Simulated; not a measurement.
# AlClH₄OSi: a spread of methods and bases, part 2 of 2

Gaussian basis; the settings change from run to run. The steps go on from the part before.

### 7 MP2/cc-pVDZ

Contents of in.yaml:

```yaml
crystal:
  periodic: [false, false, false]
  atoms:
    - {symbol: O, position_ang: [0.311767, 1.846842, -1.156413]}
    - {symbol: Al, position_ang: [-0.179834, 0.251078, -0.913700]}
    - {symbol: Si, position_ang: [0.138840, -0.759959, 1.275844]}
    - {symbol: Cl, position_ang: [-1.043496, -0.798233, -2.519719]}
    - {symbol: H, position_ang: [0.228150, 2.316378, -1.985510]}
    - {symbol: H, position_ang: [-0.544848, 0.045955, 2.324205]}
    - {symbol: H, position_ang: [-0.407391, -2.142952, 1.310346]}
    - {symbol: H, position_ang: [1.588812, -0.816208, 1.609049]}
basis:
  gaussian: {orbitals: cc-pVDZ}
hamiltonian: {xc: {name: HF}}
correlation: {method: mp2}
output: {forces: true}
```

Launch:

```sh
> dft run in.yaml --threads 2 --pin off --events-out ev --progress --plain --max-ram 4352MiB
```

Log, shortened:

```text
Functional definition: HF
  name "HF"
  cite "Fock, Z. Phys. 61, 126 (1930) doi:10.1007/BF01340294"
  parent pbe
[...]
858 factors; integrals over basis functions are off by at most 1.2e-3 eV
[...]
mean field -29052.94222170 eV, -1067.6759338559 hartree, gradient 1.8e-6 eV, S^2 0.000000; 0 other end points of the search recorded, 0 dependent functions left out
16 core orbitals not correlated: weight in the atoms' cores, before any rotation towards them, 1.000 or more for the frozen orbitals, at most 0.000 for the correlated occupied ones
reference -29052.94222170 eV, -1067.6759338559 hartree; 12, 12 occupied and 60, 60 virtual orbitals, 858 factors
second order -13.14999649 eV of doubles, -0.00000000 eV of singles
[...]
Total energy: -29066.09221819 eV, -1068.1591873135 hartree
Atom 0 at     0.311767     1.846842    -1.156413 Å, force     0.399994     0.950196     0.206365 eV/Å
Atom 1 at    -0.179834     0.251078    -0.913700 Å, force    -0.153030    -0.805001     0.433833 eV/Å
Atom 2 at     0.138840    -0.759959     1.275844 Å, force     0.005989    -0.029950     0.063266 eV/Å
Atom 3 at    -1.043496    -0.798233    -2.519719 Å, force    -0.238374    -0.304377    -0.426858 eV/Å
Atom 4 at     0.228150     2.316378    -1.985510 Å, force    -0.031492     0.219022    -0.356445 eV/Å
Atom 5 at    -0.544848     0.045955     2.324205 Å, force    -0.018089     0.022490     0.043896 eV/Å
Atom 6 at    -0.407391    -2.142952     1.310346 Å, force    -0.013559    -0.046445     0.013025 eV/Å
Atom 7 at     1.588812    -0.816208     1.609049 Å, force     0.048561    -0.005934     0.022919 eV/Å
Dipole moment:     0.044304     0.176725    -0.059410 e Å
```

Run time: 1.4 s. Hardware: 2 threads of Arm Neoverse V2, shared host.

Largest force 1.051 eV/Å, dipole 0.92 D.

### 8 PBE-QIDH/def2-TZVP

Set apart from the defaults: high accuracy, the search for lower states set to light.

in.yaml, as its differences from that of step 7:

```diff
@@ -12,5 +12,6 @@
 basis:
-  gaussian: {orbitals: cc-pVDZ}
-hamiltonian: {xc: {name: HF}}
-correlation: {method: mp2}
+  gaussian: {orbitals: def2-TZVP}
+hamiltonian: {xc: {name: PBE-QIDH}}
+accuracy: high
+scf: {lower_state_search: light}
 output: {forces: true}
```

Same command.

Log, shortened:

```text
Functional definition: PBE-QIDH
  name "PBE-QIDH"
  cite "Brémond, Sancho-García, Pérez-Jiménez & Adamo, J. Chem. Phys. 141, 031101 (2014) doi:10.1063/1.4890314"
  cite "Perdew, Burke & Ernzerhof, Phys. Rev. Lett. 77, 3865 (1996) doi:10.1103/PhysRevLett.77.3865"
[...]
2896 factors; integrals over basis functions are off by at most 1.7e-8 eV
[...]
mean field -29088.18380088 eV, -1068.9710380033 hartree, gradient 3.3e-8 eV, S^2 0.000000; 0 other end points of the search recorded, 0 dependent functions left out
16 core orbitals not correlated: weight in the atoms' cores, before any rotation towards them, 1.000 or more for the frozen orbitals, at most 0.000 for the correlated occupied ones
reference -29088.18380220 eV, -1068.9710380515 hartree; 12, 12 occupied and 138, 138 virtual orbitals, 2896 factors
second order -18.82059738 eV of doubles, -0.00000000 eV of singles
[...]
Total energy: -29094.45733466 eV, -1069.2015861171 hartree
Atom 0 at     0.311767     1.846842    -1.156413 Å, force    -0.065686    -0.052505    -0.160619 eV/Å
Atom 1 at    -0.179834     0.251078    -0.913700 Å, force     0.005467     0.093275    -0.089795 eV/Å
Atom 2 at     0.138840    -0.759959     1.275844 Å, force     0.016802    -0.061631     0.125029 eV/Å
Atom 3 at    -1.043496    -0.798233    -2.519719 Å, force     0.047402     0.060578     0.084228 eV/Å
Atom 4 at     0.228150     2.316378    -1.985510 Å, force     0.015663    -0.099651     0.174216 eV/Å
Atom 5 at    -0.544848     0.045955     2.324205 Å, force     0.063569    -0.075869    -0.100603 eV/Å
Atom 6 at    -0.407391    -2.142952     1.310346 Å, force     0.053267     0.132025    -0.000635 eV/Å
Atom 7 at     1.588812    -0.816208     1.609049 Å, force    -0.136483     0.003778    -0.031821 eV/Å
Dipole moment:     0.040040     0.135209    -0.024426 e Å
```

Run time: 36 s. Hardware: 2 threads of Arm Neoverse V2, shared host; peak memory 0.79 GiB.

Largest force 0.201 eV/Å, dipole 0.69 D.

### 9 B3LYP5/6-31G*

Options: a point charge of 1.00 e beside it.

in.yaml, as its differences from that of step 8:

```diff
@@ -12,6 +12,4 @@
 basis:
-  gaussian: {orbitals: def2-TZVP}
-hamiltonian: {xc: {name: PBE-QIDH}}
-accuracy: high
-scf: {lower_state_search: light}
+  gaussian: {orbitals: "6-31G*", point_charges: [{charge: 1.00, position_ang: [5.064, 0.262, 0.698]}]}
+hamiltonian: {xc: {name: B3LYP5}}
 output: {forces: true}
```

The command is unchanged.

Log, shortened:

```text
Functional definition: B3LYP5
  name "B3LYP5"
  cite "Stephens, Devlin, Chabalowski & Frisch, J. Phys. Chem. 98, 11623 (1994) doi:10.1021/j100096a001"
  cite "Becke, Phys. Rev. A 38, 3098 (1988) doi:10.1103/PhysRevA.38.3098"
  cite "Lee, Yang & Parr, Phys. Rev. B 37, 785 (1988) doi:10.1103/PhysRevB.37.785"
  cite "Vosko, Wilk & Nusair, Can. J. Phys. 58, 1200 (1980) doi:10.1139/p80-159"
[...]
747 factors; integrals over basis functions are off by at most 7.9e-4 eV
[...]
mean field -29106.99498859 eV, -1069.6623364008 hartree, gradient 7.0e-5 eV, S^2 0.000000; 0 other end points of the search recorded, 0 dependent functions left out
[...]
reference -29106.99526215 eV, -1069.6623464541 hartree; 28, 28 occupied and 52, 52 virtual orbitals, 747 factors
Total energy: -29106.99526215 eV, -1069.6623464541 hartree
Atom 0 at     0.311767     1.846842    -1.156413 Å, force     0.488621     0.226967     0.434415 eV/Å
Atom 1 at    -0.179834     0.251078    -0.913700 Å, force    -0.394604    -0.373863     0.002880 eV/Å
Atom 2 at     0.138840    -0.759959     1.275844 Å, force    -0.388035    -0.032141    -0.030176 eV/Å
Atom 3 at    -1.043496    -0.798233    -2.519719 Å, force    -0.018765    -0.111050    -0.107803 eV/Å
Atom 4 at     0.228150     2.316378    -1.985510 Å, force    -0.134716     0.276624    -0.448513 eV/Å
Atom 5 at    -0.544848     0.045955     2.324205 Å, force     0.101297     0.004051     0.018506 eV/Å
Atom 6 at    -0.407391    -2.142952     1.310346 Å, force     0.109615     0.011635     0.012230 eV/Å
Atom 7 at     1.588812    -0.816208     1.609049 Å, force     0.284605    -0.009122     0.088348 eV/Å
Dipole moment:    -0.191435     0.152647    -0.073511 e Å
```

Run time: 1.6 s. Hardware: 2 threads of Arm Neoverse V2, shared host.

Largest force 0.692 eV/Å, dipole 1.23 D.

### 10 HSE06/def2-TZVPP

This run has the search for lower states set to light.

in.yaml, as its differences from that of step 9:

```diff
@@ -12,4 +12,5 @@
 basis:
-  gaussian: {orbitals: "6-31G*", point_charges: [{charge: 1.00, position_ang: [5.064, 0.262, 0.698]}]}
-hamiltonian: {xc: {name: B3LYP5}}
+  gaussian: {orbitals: def2-TZVPP}
+hamiltonian: {xc: {name: HSE06}}
+scf: {lower_state_search: light}
 output: {forces: true}
```

Launched as before.

Log, shortened:

```text
Functional definition: HSE06
  name "HSE06"
  cite "Heyd, Scuseria & Ernzerhof, J. Chem. Phys. 118, 8207 (2003) doi:10.1063/1.1564060"
  cite "Krukau, Vydrov, Izmaylov & Scuseria, J. Chem. Phys. 125, 224106 (2006) doi:10.1063/1.2404663"
  cite "Heyd & Scuseria, J. Chem. Phys. 120, 7274 (2004) doi:10.1063/1.1668634"
  cite "Ernzerhof & Perdew, J. Chem. Phys. 109, 3313 (1998) doi:10.1063/1.476928"
  cite "Perdew, Burke & Ernzerhof, Phys. Rev. Lett. 77, 3865 (1996) doi:10.1103/PhysRevLett.77.3865"
  parent pbe
[...]
  # The whole range is PBE's own exchange, as in plane waves. The composition of these papers is wPBEh.
[...]
1303 factors; their error is unknown
106 factors; integrals over basis functions are off by at most 9.5e-7 eV
[...]
mean field -29101.23334885 eV, -1069.4506000460 hartree, gradient 6.5e-5 eV, S^2 0.000000; 0 other end points of the search recorded, 0 dependent functions left out
[...]
reference -29101.23339548 eV, -1069.4506017593 hartree; 28, 28 occupied and 185, 185 virtual orbitals, 1303 factors
Total energy: -29101.23339548 eV, -1069.4506017593 hartree
Atom 0 at     0.311767     1.846842    -1.156413 Å, force    -0.010855     0.038898    -0.085812 eV/Å
Atom 1 at    -0.179834     0.251078    -0.913700 Å, force     0.005801     0.012665     0.004786 eV/Å
Atom 2 at     0.138840    -0.759959     1.275844 Å, force    -0.001096    -0.010681     0.013728 eV/Å
Atom 3 at    -1.043496    -0.798233    -2.519719 Å, force    -0.011351    -0.013912    -0.021619 eV/Å
Atom 4 at     0.228150     2.316378    -1.985510 Å, force     0.012162    -0.031028     0.081644 eV/Å
Atom 5 at    -0.544848     0.045955     2.324205 Å, force     0.002829    -0.001798     0.000781 eV/Å
Atom 6 at    -0.407391    -2.142952     1.310346 Å, force     0.004321     0.007144     0.002875 eV/Å
Atom 7 at     1.588812    -0.816208     1.609049 Å, force    -0.001811    -0.001289     0.003618 eV/Å
Dipole moment:     0.042427     0.128424    -0.009229 e Å
```

Wall time 4.7 s (2 threads of Arm Neoverse V2, shared host); peak memory 0.57 GiB.

Largest force 0.095 eV/Å, dipole 0.65 D.

### 11 All runs side by side

```csv
level,charge,multiplicity,geometry,functions,energy (eV),time
BCCD(T)/def2-mTZVPP,0,1,relaxed,120,-29070.359,26 s
B97/ANO-RCC-VTZP,0,1,shaken,188,-29177.592,16 s
PBE0-DH/aug-pcseg-2,0,3,shaken,288,-29094.802,2.1 min
PBE-QIDH/cc-pVDZ,-1,2,scaled,88,-29090.106,12 s
PBE/aug-pcseg-2,1,2,shaken,288,-29151.289,23 s
MP2/cc-pVDZ,0,1,relaxed,88,-29066.092,1.4 s
PBE-QIDH/def2-TZVP,0,1,relaxed,166,-29094.457,36 s
B3LYP5/6-31G*,0,1,"relaxed, point charge",80,-29106.995,1.6 s
HSE06/def2-TZVPP,0,1,relaxed,213,-29101.233,4.7 s
```

### 12 Summary of results

The summary covers parts 1 to 2.

| quantity | value |
| --- | --- |
| runs | 9 |
| quickest | MP2/cc-pVDZ, 1.4 s |
| slowest | PBE0-DH/aug-pcseg-2, 2.1 min |
| spread of total energies, same state and geometry | 35.1 eV |
| dipole, same state and geometry | 0.65 to 0.92 D |

In words: Run time spans a factor of 91, from MP2/cc-pVDZ to PBE0-DH/aug-pcseg-2. The jobs differ in tasks and options as well as level. At the PBE0-D4/def2-TZVP geometry and in the same state, runs without warnings or point charges leave forces up to 1.05 eV/Å (MP2/cc-pVDZ), against 12.7 eV/Å where the atoms were moved. At that geometry and state the dipole changes by 41 % between the lowest and highest value.
